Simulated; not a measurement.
# CH7InSi: single points with varied inputs, part 2 of 2

Gaussian basis; the settings change from run to run. The steps go on from the part before.

### 6 wB97/def2-TZVPD

Options: charge +1, multiplicity 2, atoms shaken by 0.15 Å.

The input, in.yaml:

```yaml
crystal:
  periodic: [false, false, false]
  atoms:
    - {symbol: Si, position_ang: [-1.372323, 0.448224, -0.824660]}
    - {symbol: C, position_ang: [0.092122, -0.546637, -0.232220]}
    - {symbol: In, position_ang: [1.337978, 0.280792, 1.100446]}
    - {symbol: H, position_ang: [-2.090610, -0.054408, -1.837778]}
    - {symbol: H, position_ang: [-0.690654, 1.558122, -1.603065]}
    - {symbol: H, position_ang: [-1.829700, 1.268225, 0.035333]}
    - {symbol: H, position_ang: [0.509834, -1.270022, -1.029011]}
    - {symbol: H, position_ang: [-0.686810, -1.671400, 0.581597]}
    - {symbol: H, position_ang: [1.117458, 0.317743, 2.658963]}
    - {symbol: H, position_ang: [2.965224, 0.752702, 0.530182]}
basis:
  gaussian: {orbitals: def2-TZVPD}
total_charge: 1
magnetization: {spin_polarized: true, initial_magnetization: 1}
hamiltonian: {xc: {name: wB97}}
output: {forces: true}
```

The run is started by

```console
> dft run in.yaml --threads 2 --pin off --events-out ev --progress --plain --max-ram 4352MiB
```

Output, shortened:

```text
Functional definition: wB97
  name "wB97"
  cite "Chai & Head-Gordon, J. Chem. Phys. 128, 084106 (2008) doi:10.1063/1.2834918"
  cite "Becke, J. Chem. Phys. 107, 8554 (1997) doi:10.1063/1.475007"
[...]
  # The coefficients of nought are those of the uniform gas.
[...]
      + integral(e_c_pw_opposite_spin*poly(b97_u_opposite, 1, cos1, cos2, cos3, cos4))
1237 factors; their error is unknown
645 factors; integrals over basis functions are off by at most 2.0e-5 eV
[...]
mean field -14189.62366343 eV, -521.4590515588 hartree, gradient 2.6e-6 eV, S^2 0.775175; 4 other end points of the search recorded, 0 dependent functions left out
[...]
reference -14189.62365057 eV, -521.4590510861 hartree; 24, 23 occupied and 175, 176 virtual orbitals, 1237 factors
Total energy: -14189.62365057 eV, -521.4590510861 hartree
Atom 0 at    -1.372323     0.448224    -0.824660 Å, force     4.946048    -0.019950    -3.053016 eV/Å
Atom 1 at     0.092122    -0.546637    -0.232220 Å, force    -2.907111    -5.541045    -1.354092 eV/Å
Atom 2 at     1.337978     0.280792     1.100446 Å, force     0.703376    -0.028957     0.483547 eV/Å
Atom 3 at    -2.090610    -0.054408    -1.837778 Å, force    -2.158624    -1.972473    -2.096404 eV/Å
Atom 4 at    -0.690654     1.558122    -1.603065 Å, force     0.226025    -0.263167    -0.054786 eV/Å
Atom 5 at    -1.829700     1.268225     0.035333 Å, force    -2.759222     3.012406     4.700152 eV/Å
Atom 6 at     0.509834    -1.270022    -1.029011 Å, force    -0.619063     1.417026     1.039684 eV/Å
Atom 7 at    -0.686810    -1.671400     0.581597 Å, force     2.598055     2.997451    -1.342338 eV/Å
Atom 8 at     1.117458     0.317743     2.658963 Å, force    -0.030500     0.383733     2.171854 eV/Å
Atom 9 at     2.965224     0.752702     0.530182 Å, force     0.001016     0.014974    -0.494602 eV/Å
Dipole moment:     0.031756    -0.305354    -0.083603 e Å
```

It took 85 s on 2 threads of Arm Neoverse V1, shared host; peak memory 0.92 GiB.

Largest force 6.402 eV/Å, ⟨S²⟩ 0.775.

### 7 PBEsol/def2-TZVPD

The input, in.yaml:

```yaml
crystal:
  periodic: [false, false, false]
  atoms:
    - {symbol: Si, position_ang: [-1.169534, 0.396723, -0.839704]}
    - {symbol: C, position_ang: [0.045783, -0.820573, -0.131642]}
    - {symbol: In, position_ang: [1.485457, 0.100710, 1.190581]}
    - {symbol: H, position_ang: [-2.162888, -0.233358, -1.754740]}
    - {symbol: H, position_ang: [-0.455881, 1.457179, -1.606957]}
    - {symbol: H, position_ang: [-1.925317, 1.072502, 0.253287]}
    - {symbol: H, position_ang: [0.589527, -1.304082, -0.948048]}
    - {symbol: H, position_ang: [-0.495244, -1.587443, 0.429495]}
    - {symbol: H, position_ang: [1.125107, 0.215581, 2.874407]}
    - {symbol: H, position_ang: [2.963001, 0.702750, 0.533311]}
basis:
  gaussian: {orbitals: def2-TZVPD}
hamiltonian: {xc: {name: PBEsol}}
output: {forces: true}
```

Same command.

Output, shortened:

```text
Functional definition: PBEsol
  name "PBEsol"
  cite "Perdew et al., Phys. Rev. Lett. 100, 136406 (2008) doi:10.1103/PhysRevLett.100.136406"
  cite "Perdew, Burke & Ernzerhof, Phys. Rev. Lett. 77, 3865 (1996) doi:10.1103/PhysRevLett.77.3865"
  parent pbesol
[...]
1237 factors; their error is unknown
[...]
mean field -14170.22724427 eV, -520.7462463019 hartree, gradient 2.9e-5 eV, S^2 0.000000; 0 other end points of the search recorded, 0 dependent functions left out
[...]
reference -14170.22731532 eV, -520.7462489130 hartree; 24, 24 occupied and 175, 175 virtual orbitals, 1237 factors
Total energy: -14170.22731532 eV, -520.7462489130 hartree
Atom 0 at    -1.169534     0.396723    -0.839704 Å, force     0.113711    -0.053888     0.079675 eV/Å
Atom 1 at     0.045783    -0.820573    -0.131642 Å, force     0.066729     0.260837     0.101441 eV/Å
Atom 2 at     1.485457     0.100710     1.190581 Å, force    -0.059010    -0.023193    -0.048165 eV/Å
Atom 3 at    -2.162888    -0.233358    -1.754740 Å, force    -0.137821    -0.091650    -0.127662 eV/Å
Atom 4 at    -0.455881     1.457179    -1.606957 Å, force     0.088039     0.143409    -0.107113 eV/Å
Atom 5 at    -1.925317     1.072502     0.253287 Å, force    -0.107427     0.092354     0.140441 eV/Å
Atom 6 at     0.589527    -1.304082    -0.948048 Å, force     0.174078    -0.128303    -0.235316 eV/Å
Atom 7 at    -0.495244    -1.587443     0.429495 Å, force    -0.156136    -0.215229     0.182109 eV/Å
Atom 8 at     1.125107     0.215581     2.874407 Å, force    -0.018074     0.000590     0.040833 eV/Å
Atom 9 at     2.963001     0.702750     0.533311 Å, force     0.035912     0.015073    -0.026244 eV/Å
Dipole moment:     0.073254    -0.199069     0.016654 e Å
```

It took 5.5 s on 2 threads of Arm Neoverse V1, shared host.

Largest force 0.322 eV/Å, dipole 1.02 D.

### 8 PBE/STO-3G

Options: multiplicity 3, restricted open-shell orbitals, D3(BJ) with three-body dispersion.

in.yaml: that of step 7 with these lines changed.

```diff
@@ -14,4 +14,4 @@
 basis:
-  gaussian: {orbitals: def2-TZVPD}
-hamiltonian: {xc: {name: PBEsol}}
-output: {forces: true}
+  gaussian: {orbitals: STO-3G}
+magnetization: {spin_polarized: false, initial_magnetization: 2}
+hamiltonian: {xc: {name: PBE}, dispersion: d3bjatm}
```

The command is unchanged.

Output:

```text
Functional definition: PBE
  name "PBE"
  cite "Perdew, Burke & Ernzerhof, Phys. Rev. Lett. 77, 3865 (1996) doi:10.1103/PhysRevLett.77.3865"
  parent pbe
  parameter kappa = 0.804
  parameter beta = 0.06672455060314922
  exchange = pbe_x(kappa = kappa, mu = beta*pi^2/3)
  correlation = pbe_c(beta = beta)
627 factors; integrals over basis functions are off by at most 6.4e-5 eV
mean field evaluation 1: about -163579.2043 eV, gradient 5.0e1 eV
mean field evaluation 2: about -163579.1405 eV, gradient 4.9e1 eV
mean field evaluation 4: about -163587.0913 eV, gradient 2.8e1 eV
mean field evaluation 8: about -163590.4764 eV, gradient 5.3e0 eV
mean field evaluation 16: about -163590.6603 eV, gradient 1.4e-5 eV
mean field evaluation 32: about -163590.3669 eV, gradient 3.6e0 eV
mean field evaluation 64: about -163582.8356 eV, gradient 4.4e0 eV
mean field -163590.66033829 eV, -6011.8458816999 hartree, gradient 1.6e-5 eV, S^2 2.000000; 4 other end points of the search recorded, 0 dependent functions left out
reference -163590.66036294 eV, -6011.8458826057 hartree; 39, 37 occupied and 9, 11 virtual orbitals, 627 factors
Total energy: -163590.85397879 eV, -6011.8529978570 hartree
```

Run time: 3.9 s. Hardware: 2 threads of Arm Neoverse V1, shared host.

### 9 CAM-B3LYP/STO-3G

Options: charge -1, multiplicity 2, coordinates scaled by 0.96, the search for lower states set to light.

The input, in.yaml:

```yaml
crystal:
  periodic: [false, false, false]
  atoms:
    - {symbol: Si, position_ang: [-1.122753, 0.380854, -0.806116]}
    - {symbol: C, position_ang: [0.043952, -0.787750, -0.126376]}
    - {symbol: In, position_ang: [1.426039, 0.096682, 1.142958]}
    - {symbol: H, position_ang: [-2.076373, -0.224024, -1.684551]}
    - {symbol: H, position_ang: [-0.437646, 1.398892, -1.542678]}
    - {symbol: H, position_ang: [-1.848304, 1.029602, 0.243155]}
    - {symbol: H, position_ang: [0.565946, -1.251919, -0.910126]}
    - {symbol: H, position_ang: [-0.475434, -1.523945, 0.412316]}
    - {symbol: H, position_ang: [1.080103, 0.206958, 2.759430]}
    - {symbol: H, position_ang: [2.844481, 0.674640, 0.511979]}
basis:
  gaussian: {orbitals: STO-3G}
total_charge: -1
magnetization: {spin_polarized: true, initial_magnetization: 1}
hamiltonian: {xc: {name: CAM-B3LYP}}
scf: {lower_state_search: light}
output: {forces: true}
```

The command is unchanged.

Output:

```text
Functional definition: CAM-B3LYP
  name "CAM-B3LYP"
  cite "Yanai, Tew & Handy, Chem. Phys. Lett. 393, 51 (2004) doi:10.1016/j.cplett.2004.06.011"
  cite "Iikura, Tsuneda, Yanai & Hirao, J. Chem. Phys. 115, 3540 (2001) doi:10.1063/1.1383587"
  cite "Becke, Phys. Rev. A 38, 3098 (1988) doi:10.1103/PhysRevA.38.3098"
  cite "Lee, Yang & Parr, Phys. Rev. B 37, 785 (1988) doi:10.1103/PhysRevB.37.785"
  cite "Vosko, Wilk & Nusair, Can. J. Phys. 58, 1200 (1980) doi:10.1139/p80-159"
  parameter alpha = 0.19
  parameter beta = 0.46
  parameter omega = 0.33/bohr
  parameter ac = 0.81
  # Exact exchange under (alpha + beta erf(omega r))/r, Becke's under what is left of 1/r.
  exchange = (1 - alpha - beta)*b88_x + beta*b88_x_sr(omega) + alpha*exact_x + beta*exact_x_lr(omega)
  correlation = (1 - ac)*vwn5_c + ac*lyp_c
632 factors; integrals over basis functions are off by at most 4.4e-5 eV
185 factors; integrals over basis functions are off by at most 2.6e-6 eV
mean field evaluation 1: about -163615.2079 eV, gradient 1.4e1 eV
mean field evaluation 2: about -163616.5267 eV, gradient 6.6e0 eV
mean field evaluation 4: about -163616.7986 eV, gradient 4.3e-1 eV
mean field evaluation 8: about -163616.7558 eV, gradient 1.0e-2 eV
mean field -163616.75582809 eV, -6012.8048732620 hartree, gradient 8.5e-5 eV, S^2 0.754516; 0 other end points of the search recorded, 0 dependent functions left out
the calculation of the forces begins
reference -163616.75592360 eV, -6012.8048767719 hartree; 39, 38 occupied and 9, 10 virtual orbitals, 632 factors
Total energy: -163616.75592360 eV, -6012.8048767719 hartree
Atom 0 at    -1.122753     0.380854    -0.806116 Å, force    -0.098595     0.791791     0.087760 eV/Å
Atom 1 at     0.043952    -0.787750    -0.126376 Å, force     1.678150     1.432414     1.605639 eV/Å
Atom 2 at     1.426039     0.096682     1.142958 Å, force     1.167465     0.737745     1.072958 eV/Å
Atom 3 at    -2.076373    -0.224024    -1.684551 Å, force    -0.582520     0.091225    -0.440728 eV/Å
Atom 4 at    -0.437646     1.398892    -1.542678 Å, force    -0.171483     0.233155    -0.353162 eV/Å
Atom 5 at    -1.848304     1.029602     0.243155 Å, force    -0.423054     0.167672    -0.033174 eV/Å
Atom 6 at     0.565946    -1.251919    -0.910126 Å, force     0.746001    -1.090183    -1.411577 eV/Å
Atom 7 at    -0.475434    -1.523945     0.412316 Å, force    -0.940466    -1.531002     0.726623 eV/Å
Atom 8 at     1.080103     0.206958     2.759430 Å, force     0.344915    -0.142701    -1.942966 eV/Å
Atom 9 at     2.844481     0.674640     0.511979 Å, force    -1.720412    -0.690116     0.688627 eV/Å
Dipole moment:    -0.373645    -0.084658    -0.311685 e Å
```

Run time: 2.6 s. Hardware: 2 threads of Arm Neoverse V1, shared host.

Largest force 2.729 eV/Å, ⟨S²⟩ 0.755.

### 10 All runs side by side

| level | charge | multiplicity | geometry | functions | energy (eV) | time |
| --- | --- | --- | --- | --- | --- | --- |
| SPW92/def2-mTZVP | 0 | 1 | shaken | 98 | -14144.225 | 1.4 s |
| wB97X-V/def2-SVPD | 0 | 1 | relaxed | 132 | -14196.291 | 55 s |
| BLYP/ANO-RCC-VTZP | 0 | 1 | relaxed | 230 | -169078.121 | 16 s |
| RPA/x2c-TZVPPall | 0 | 1 | relaxed | 231 | -169005.585 | 12 s |
| wB97/def2-TZVPD | 1 | 2 | shaken | 199 | -14189.624 | 85 s |
| PBEsol/def2-TZVPD | 0 | 1 | relaxed | 199 | -14170.227 | 5.5 s |
| PBE/STO-3G | 0 | 3 | relaxed | 48 | -163590.854 | 3.9 s |
| CAM-B3LYP/STO-3G | -1 | 2 | scaled | 48 | -163616.756 | 2.6 s |

### 11 What came out

The summary covers parts 1 to 2.

```
                                         quantity                    value
                                             runs                        8
                                         quickest  SPW92/def2-mTZVP, 1.4 s
                                          slowest    wB97/def2-TZVPD, 85 s
spread of total energies, same state and geometry              154907.9 eV
                  dipole, same state and geometry           1.01 to 1.03 D
```

wB97/def2-TZVPD took 63 times as long as SPW92/def2-mTZVP. The jobs differ in tasks and options as well as level. Total energies at one charge and spin differ by 154908 eV between levels, so only differences within one level mean anything. Some of these runs are scalar-relativistic and others not, which shifts the totals of all-electron atoms past neon by eV; core potentials, where a basis has them, take the core out of the total altogether. At the PBE0-D4/def2-TZVP geometry and in the same state, runs without warnings or point charges leave forces up to 0.37 eV/Å (BLYP/ANO-RCC-VTZP), against 17.9 eV/Å where the atoms were moved. At that geometry and state the dipole changes by 2 % between the lowest and highest value.
